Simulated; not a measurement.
Relaxation of a periodic cell of 23 atoms, Ca$_{8}$F$_{15}$ (host CaF2, host structure Pnma, one F atom removed), to a largest force component of 0.03 eV/Å in at most 60 steps.

Theory: DFT PBE-D3(BJ), scalar-relativistic, plane waves, PAW. Settings: PAW set soft_1, cutoff 420 eV, k mesh 2x2x2, gaussian smearing 0.05 eV, spin collinear.

```xyz
23
Lattice="-5.9291 -3.5636 0.0000 5.9291 -3.5636 0.0000 0.0000 0.0000 6.9918" Properties=species:S:1:pos:R:3
Ca 1.477 -2.673 6.210
Ca -1.477 -4.455 0.782
Ca 4.441 -2.673 4.278
Ca -4.441 -4.455 2.714
F 2.838 -2.673 1.159
F -2.838 -4.455 5.833
F -0.127 -6.236 2.337
F 0.127 -0.891 4.655
F -2.114 -4.455 2.982
F 2.114 -2.673 4.010
F -0.851 0.891 -0.514
Ca 1.477 -6.236 6.210
Ca -1.477 -0.891 0.782
Ca -1.488 -2.673 4.278
Ca 1.488 -4.455 2.714
F -3.092 -2.673 1.159
F 3.092 -4.455 5.833
F -0.127 -2.673 2.337
F 0.127 -4.455 4.655
F 3.815 -4.455 2.982
F -3.815 -2.673 4.010
F 0.851 -4.455 0.514
F -0.851 -2.673 6.478
```

**Question.** Where does it end, and by what steps?

**Answer.** It converged. Limits of this set-up: coarse k mesh, a small cell, in which the defect meets its images, a typed lattice constant that wasn't relaxed here. After 4 steps the energy has fallen by 0.025 eV; F16 moved furthest, 0.07 Å.

| step | energy less start (eV) | largest force component (eV/Å) | accepted |
| --- | --- | --- | --- |
| 0 | 0.0000 | 0.122 | yes |
| 1 | -0.0139 | 0.133 | yes |
| 2 | -0.0209 | 0.061 | yes |
| 3 | -0.0225 | 0.048 | yes |
| 4 | -0.0246 | 0.006 | yes |

```xyz
23
Lattice="-5.9291 -3.5636 0.0000 5.9291 -3.5636 0.0000 0.0000 0.0000 6.9918" Properties=species:S:1:pos:R:3
Ca 1.480 -2.654 6.229
Ca -1.474 -4.455 0.767
Ca 4.443 -2.685 4.275
Ca -4.421 -4.455 2.685
F 2.811 -2.613 1.155
F -2.826 -4.455 5.841
F -0.123 -6.283 2.316
F 0.111 -0.891 4.629
F -2.082 -4.455 2.978
F 2.112 -2.668 4.019
F -0.824 0.868 -0.502
Ca 1.480 -6.255 6.229
Ca -1.473 -0.891 0.793
Ca -1.486 -2.661 4.275
Ca 1.462 -4.455 2.740
F -3.118 -2.733 1.155
F 3.105 -4.455 5.851
F -0.123 -2.626 2.316
F 0.102 -4.455 4.640
F 3.777 -4.455 2.969
F -3.817 -2.677 4.019
F 0.858 -4.455 0.531
F -0.824 -2.650 6.490
```

Whether the end is a true minimum wasn't checked by a vibrational analysis.

Time of the run: 44 s on 4 threads of Arm Neoverse V1, with other jobs on the host, peak memory 1.1 GiB.
